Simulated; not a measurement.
# Sb: response to strain

Sb is deformed so: equal xy, yz and zx engineering shear strains of +2 %. What stress and forces result, by LAPW, PAW and all-electron datasets made for the crystal?

Computed with an electronic-structure code (DFT PBEsol, scalar-relativistic, unless a step's input says otherwise).

## (1) Starting point

It takes space group Fm-3m (No. 225, cubic). Conventional cell: a = 4.610 Å, b = 4.610 Å, c = 4.610 Å, α = 90.00°, β = 90.00°, γ = 90.00°. Around Sb (site symmetry m-3m) lie 12 Sb at 3.26 Å.

As a file:

```
Sb
1.0
     0.00000    2.30500    2.30500
     2.30500    0.00000    2.30500
     2.30500    2.30500    0.00000
Sb
1
Direct
  0.00000 0.00000 0.00000
```

## (2) After the deformation

Space group Fm-3m before, R-3m after.

## (3) Full-potential LAPW

input.yaml

```yaml
crystal:
  lattice:
    - [0.0461, 2.32805, 2.32805]
    - [2.32805, 0.0461, 2.32805]
    - [2.32805, 2.32805, 0.0461]
  atoms:
    - { symbol: Sb, position: [0.0, 0.0, 0.0] }
kpoints:
  mp_grid: { grid: [14, 14, 14] }
  band_path:
    path:
      - [0.0, 0.0, 0.0]
      - [0.5, 0.5, 0.5]
      - [0.2451701269, 0.5, 0.7548298731]
      - [-0.2451701269, 0.2451701269, 0.5]
      - [0.0, 0.0, 0.5]
      - [0.0, 0.0, 0.0]
      - [-0.3725850634, 0.0, 0.3725850634]
      - [0.0, 0.3725850634, 0.6274149366]
      - [0.0, 0.5, 0.5]
    npoints: 5
scf:
  occupations: { method: fermi_dirac, width: 0.03 }
hamiltonian:
  xc: pbesol
  pseudopotentials: { kind: all_electron, lapw: { basis_error: 0.00025 } }
output:
  forces: true
  stress: true
  eigenvalues: true
```

Launch:

```
dft run input.yaml --threads 1 --pin off --max-ram 3072MiB --backend cpu --events-out ev --progress --plain --runs-dir out
```

What it wrote (excerpt; [...] marks lines left out):

```text
LAPW: plane waves up to 7.326 Å⁻¹, error target 2.5e-4 eV per atom; small_component_spin mean_spin; Sb in spheres of 1.614 Å, 23 of its electrons in bands, Dirac shells []
[...]
Pseudopotentials: kind: all_electron
Pseudopotential: Sb, LAPW, valence charge 23, Koelling and Harmon's equation, gaussian nucleus
Functional definition: PBEsol
[...]
Crystal: 1 atoms, lattice volume = 24.486 Å³
Basis set: ecut = 204.49350764438873 eV, 169 PW (Γ), exchange–correlation at level 2
Bands: 16, of which v1, the nominal top of the filled ones, is band 12 counted from 1 (11 counted from 0)
Symmetry: 12 space group operations
Space group: R-3m (ITA 166), of the structure as read, at distance tolerance 2.9e-5 Å
k-points: 288 of 2744
[...]
SCF iter   1: F=—  HF=-176291.526909 eV  |F-HF|=—  |Δ(HF+E_count)|=         —  Δρ=4.83e-3  dr2=3.42e-3  ethr=1.46e-5  ⟨swp⟩=3.8  Hψ=33759  notcnv=0
[...]
SCF iter   5: F=-176291.516121 eV  HF=-176291.516121 eV  |F-HF|=1.62e-8  |Δ(HF+E_count)|=   1.66e-6  Δρ=9.99e-6  dr2=2.39e-8  ethr=3.44e-8  ⟨swp⟩=2.0  Hψ=12831  notcnv=0
[...]
NSCF: frozen V_eff on 41 k-points
SCF converged after 5 iterations
Free energy (F): -176291.516121 eV
[...]
E sigma→0 (E₀):  -176291.515180 eV
Entropy (-TS):   -0.001882 eV (-1.882 meV/atom)
Fermi energy:    16.420564 eV
[...]
--- Forces (eV/Å), atoms counted from 1 ---
  atom   1  Sb    -0.00000000    -0.00000000     0.00000000
[...]
--- Stress (GPa, compression-positive) ---
        5.254410       0.021388       0.021388
        0.021388       5.254410       0.021388
        0.021388       0.021388       5.254410
  P = ⅓ Tr σ = 5.2544 GPa (52.544 kbar)
--- Band table (eV; the first three rows and the last of 288) ---
  k-point 0: bands = ["-127.9201", "-80.9491", "-80.9491", "-80.9432", "-12.9153", "-12.9123", "-12.9123", "-12.8550", "-12.8550", "2.6487", "21.9069", "22.6333", "22.6333", "26.5704", "26.7155", "27.5975"]
[...]
```

Wall time 12 s (1 thread of Intel Xeon 6975P-C (Granite Rapids), shared host); peak memory 0.47 GiB.

Result: pressure 5.25 GPa; no gap.

## (4) Frozen-core PAW

input.yaml

```yaml
crystal:
  lattice:
    - [0.0461, 2.32805, 2.32805]
    - [2.32805, 0.0461, 2.32805]
    - [2.32805, 2.32805, 0.0461]
  atoms:
    - { symbol: Sb, position: [0.0, 0.0, 0.0] }
kpoints:
  mp_grid: { grid: [14, 14, 14] }
scf:
  occupations: { method: fermi_dirac, width: 0.03 }
hamiltonian:
  xc: pbesol
  pseudopotentials: { kind: paw }
output:
  forces: true
  stress: true
  eigenvalues: true
  efg: { contact_densities: true }
  write_density: true
  write_potential: true
  elf: true
  volumetric_format: npy
```

Launch:

```
dft run input.yaml --threads 1 --pin off --max-ram 3072MiB --backend cpu --events-out ev --progress --plain --runs-dir out
```

What it wrote (excerpt; [...] marks lines left out):

```text
Sb: output.efg is read without spin–orbit coupling, which moves field gradients at and beside such atoms by some per cent and up to a factor of two; PAW files take it under magnetization.noncollinear and magnetization.spin_orbit
[...]
Pseudopotentials: kind: paw
Pseudopotential: Sb, paw, valence charge 15, recommended cutoff 420 eV (normal)
Functional definition: PBEsol
[...]
Crystal: 1 atoms, lattice volume = 24.486 Å³
Basis set: ecut = 420 eV, 495 PW (Γ), exchange–correlation on 48×48×48 points (8 copies of the dense FFT grid, shifted against one another)
Bands: 12, of which v1, the nominal top of the filled ones, is band 8 counted from 1 (7 counted from 0)
Symmetry: 12 space group operations
Space group: R-3m (ITA 166), of the structure as read, at distance tolerance 2.9e-5 Å
k-points: 288 of 2744
[...]
SCF converged after 6 iterations
Free energy (F): -6407.788705 eV
[...]
E sigma→0 (E₀):  -6407.787766 eV
Entropy (-TS):   -0.001879 eV (-1.879 meV/atom)
Fermi energy:    13.169306 eV
[...]
--- Forces (eV/Å), atoms counted from 1 ---
  atom   1  Sb     0.00000000     0.00000000     0.00000000
[...]
--- Stress (GPa, compression-positive) ---
        5.240100       0.022844       0.022844
        0.022844       5.240100       0.022844
        0.022844       0.022844       5.240100
  P = ⅓ Tr σ = 5.2401 GPa (52.401 kbar)
--- PAW observables at the nuclei: V_zz in 10²¹ V/m², potentials from the cell's mean, atoms counted from 1 ---
  atom   1  Sb V_zz =    -1.761435   η = 0.0000   by run symmetry: allowed
            electrostatic potential = -8413.382214 V   contact ρ = 1348218.469462 e/Å³
--- Band table (eV; the first three rows and the last of 288) ---
  k-point 0: bands = ["-16.1641", "-16.1618", "-16.1618", "-16.1041", "-16.1041", "-0.6045", "18.6582", "19.3848", "19.3848", "23.3246", "23.4495", "24.3291"]
[...]
```

Wall time 4.1 s (1 thread of Intel Xeon 6975P-C (Granite Rapids), shared host); peak memory 0.47 GiB.

In short: pressure 5.24 GPa; no gap; Vzz Sb -1.76 (η = 0.00) (10²¹ V/m²).

The fields are shown in the conventional cell of this run's space group, carried over from its grid by interpolation.

Density in a lattice plane of the grid's cell (edges 3.23 and 8.14 Å, at 0.000 of the third edge), which holds Sb.

Values in e/Å³, 12 rows by 6 columns:
```
 2.38  0.92  0.26  0.14  0.26  0.92
 0.22  0.19  0.14  0.13  0.14  0.19
 0.12  0.16  0.26  0.34  0.26  0.16
 0.14  0.21  0.43  0.67  0.43  0.21
 0.10  0.14  0.26  0.35  0.26  0.14
 0.07  0.09  0.14  0.18  0.14  0.09
 0.10  0.14  0.26  0.35  0.26  0.14
 0.14  0.21  0.43  0.67  0.43  0.21
 0.12  0.16  0.26  0.34  0.26  0.16
 0.22  0.19  0.14  0.13  0.14  0.19
 2.38  0.92  0.26  0.14  0.26  0.92
23.06  5.03  0.45  0.19  0.45  5.03
```
Columns run along the first of these edges and rows up along the second, over one cell in 6 and 12 even steps from the bottom left corner. Atoms in the plane (fractional): Sb at (0.00, 0.00).

ELF in the same plane.

Ten even steps from '0' (0.00) to '9' (0.42):
```
0269979962
7899757998
9997555799
6667888766
4579999975
5699989996
5799989997
4589999985
2358999853
2235777532
2358999853
4589999985
5799989997
5699989996
4579999975
6667888766
9997555799
7899757998
0269979962
0048989840
```
Columns run along the first of these edges and rows up along the second, over one cell in 10 and 20 even steps from the bottom left corner. Atoms in the plane (fractional): Sb at (0.00, 0.00).

Both are smooth fields of the valence electrons: close to the nuclei they are not physical.

## (5) All-electron PAW on datasets made for the crystal

input.yaml, as its differences from that of step 4:

```diff
@@ -13,3 +13,3 @@
   xc: pbesol
-  pseudopotentials: { kind: paw }
+  pseudopotentials: { kind: all_electron, datasets: crystal }
 output:
@@ -19,5 +19 @@
   efg: { contact_densities: true }
-  write_density: true
-  write_potential: true
-  elf: true
-  volumetric_format: npy
```

Launch:

```
dft run input.yaml --threads 1 --pin off --max-ram 3072MiB --backend cpu --events-out ev --progress --plain --runs-dir out
```

What it wrote (excerpt; [...] marks lines left out):

```text
[...]
Sb: output.efg is read without spin–orbit coupling, which moves field gradients at and beside such atoms by some per cent and up to a factor of two; PAW files take it under magnetization.noncollinear and magnetization.spin_orbit
[...]
Pseudopotentials: kind: all_electron
Pseudopotential: Sb, paw, valence charge 15, recommended cutoff 180 eV (normal), Koelling and Harmon's equation, gaussian nucleus
Functional definition: PBEsol
[...]
Crystal: 1 atoms, lattice volume = 24.486 Å³
Basis set: ecut = 180 eV, 137 PW (Γ), exchange–correlation on 30×30×30 points (8 copies of the dense FFT grid, shifted against one another)
Bands: 7, of which v1, the nominal top of the filled ones, is band 3 counted from 1 (2 counted from 0)
Symmetry: 12 space group operations
Space group: R-3m (ITA 166), of the structure as read, at distance tolerance 2.9e-5 Å
k-points: 288 of 2744
[...]
Fermi energy:    16.420587 eV
[...]
  The terms above E_closure are by the made datasets' own strengths, without shells solved beside the bands.
--- Forces (eV/Å), atoms counted from 1 ---
  atom   1  Sb    -0.00000000     0.00000000    -0.00000000
[...]
--- Stress (GPa, compression-positive) ---
        5.255995       0.021178       0.021178
        0.021178       5.255995       0.021178
        0.021178       0.021178       5.255995
  P = ⅓ Tr σ = 5.2560 GPa (52.560 kbar)
  It holds what live shells' own plane waves past their cutoff add
--- PAW observables at the nuclei: V_zz in 10²¹ V/m², potentials from the cell's mean, atoms counted from 1 ---
  atom   1  Sb V_zz =    -1.746315   η = 0.0000   by run symmetry: allowed
            electrostatic potential = -8411.406513 V   contact ρ = 1348090.032244 e/Å³
--- Band table (eV; the first three rows and the last of 288) ---
  k-point 0: bands = ["2.6487", "21.9069", "22.6334", "22.6334", "26.5703"]
[...]
```

Wall time 4.6 s (1 thread of Intel Xeon 6975P-C (Granite Rapids), shared host); peak memory 0.43 GiB.

Result: pressure 5.26 GPa; no gap; Vzz Sb -1.75 (η = 0.00) (10²¹ V/m²).

## (6) Side by side

Stress (GPa, compression positive):

| method | xx | yy | zz | yz | xz | xy |
| --- | --- | --- | --- | --- | --- | --- |
| LAPW | 5.25 | 5.25 | 5.25 | 0.02 | 0.02 | 0.02 |
| PAW | 5.24 | 5.24 | 5.24 | 0.02 | 0.02 | 0.02 |
| crystal datasets | 5.26 | 5.26 | 5.26 | 0.02 | 0.02 | 0.02 |

| method | pressure (GPa) | Vzz Sb (10²¹ V/m²) | SCF cycles, all passes |
| --- | --- | --- | --- |
| LAPW | 5.25 | – | 5 |
| PAW | 5.24 | -1.76 | 6 |
| crystal datasets | 5.26 | -1.75 | 6 |

## (7) Outcome

| quantity | value |
| --- | --- |
| pressure | LAPW 5.25, PAW 5.24, crystal datasets 5.26 GPa |
| largest shear or deviatoric stress (LAPW) | 0.02 GPa |

**Reading.** The largest part of the stress beyond the pressure is 0.02 GPa in size. No run of the undeformed cell stands beside it, so the pressure holds what the given cell had before the change. PAW: stress within 0.01 GPa of LAPW. Crystal datasets: stress within 0.01 GPa of LAPW. Spin-orbit coupling is left out, though the cell holds Sb; in elements this heavy it can shift bands and gaps by tenths of an eV.
